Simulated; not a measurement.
Program: an electronic-structure code.

Input file:

```yaml
accuracy: low
crystal:
  lattice:
    - [6.309223, 0.0, 0.0]
    - [-1.332039, 5.443285, 0.0]
    - [0.0, 0.0, 18.416541]
  atoms:
    - { symbol: Ni, position: [0.0, 0.0, 0.054299], spin: 0.8 }
    - { symbol: H, position: [0.6680145, 0.6013804, 0.0699898] }
    - { symbol: H, position: [0.1356012, 0.6667505, 0.1647027] }
    - { symbol: O, position: [0.5035593, 0.020628, 0.1680183] }
    - { symbol: O, position: [0.3000565, 0.2475029, 0.0666742] }
    - { symbol: Ni, position: [0.5, 0.0, 0.054299], spin: 0.8 }
    - { symbol: H, position: [0.1680145, 0.6013804, 0.0699898] }
    - { symbol: H, position: [0.6356012, 0.6667505, 0.1647027] }
    - { symbol: O, position: [0.0035593, 0.020628, 0.1680183] }
    - { symbol: O, position: [0.8000565, 0.2475029, 0.0666742] }
    - { symbol: Ni, position: [0.8036158, 0.2681309, 0.1803935], spin: 0.8 }
    - { symbol: H, position: [0.4716303, 0.8695113, 0.1960843] }
    - { symbol: H, position: [0.939217, 0.9348814, 0.2907972] }
    - { symbol: O, position: [0.3071751, 0.2887589, 0.2941128] }
    - { symbol: O, position: [0.1036722, 0.5156338, 0.1927687] }
    - { symbol: Ni, position: [0.3036158, 0.2681309, 0.1803935], spin: 0.8 }
    - { symbol: H, position: [0.9716303, 0.8695113, 0.1960843] }
    - { symbol: H, position: [0.439217, 0.9348814, 0.2907972] }
    - { symbol: O, position: [0.8071751, 0.2887589, 0.2941128] }
    - { symbol: O, position: [0.6036722, 0.5156338, 0.1927687] }
    - { symbol: C, position: [0.4337357, 0.9554288, 0.4511275] }
    - { symbol: O, position: [0.4337357, 0.9554288, 0.5141144] }
magnetization:
  spin_polarized: true
basis:
  ecutwfc: 420.0
kpoints:
  mp_grid: { grid: [2, 2, 1] }
hamiltonian:
  xc: lda
scf:
  occupations: { method: fermi_dirac, width: 0.05 }
  lower_state_search: "off"
  max_iter: 75
md:
  timestep: 0.75
  n_steps: 25
  ensemble: nve
  initial_velocities: zero
  seed: 927952
  initial_site_velocities:
    - { site: 20, velocity: [0.007545, 0.0, -0.008992] }
    - { site: 21, velocity: [0.007545, 0.0, -0.008992] }
  constraints: [{ sites: [0, 1, 4, 5, 6, 9] }]
  temperature: 100000.0
```

Launched with:

```bash
$ dft run input.yaml --threads 2 --pin off --max-ram 5120MiB --backend cpu --events-out ev --progress --plain --runs-dir out
```

Problem. Does this input run?

Solution. The input was rejected before any iteration.

```
Error: invalid value for `md.temperature`: is set but nothing consumes it — an nve run with initial_velocities: zero has no temperature; set ensemble: nvt_langevin / nvt_nose_hoover / npt_langevin, or initial_velocities: maxwell_boltzmann, or drop the field
```

The LDA dynamics run behind this (22 atoms in its input) lasted 0.03 s of wall time on 2 threads of Intel Xeon Platinum 8488C (Sapphire Rapids). The host was shared, so the time is rough. The program was a development build.
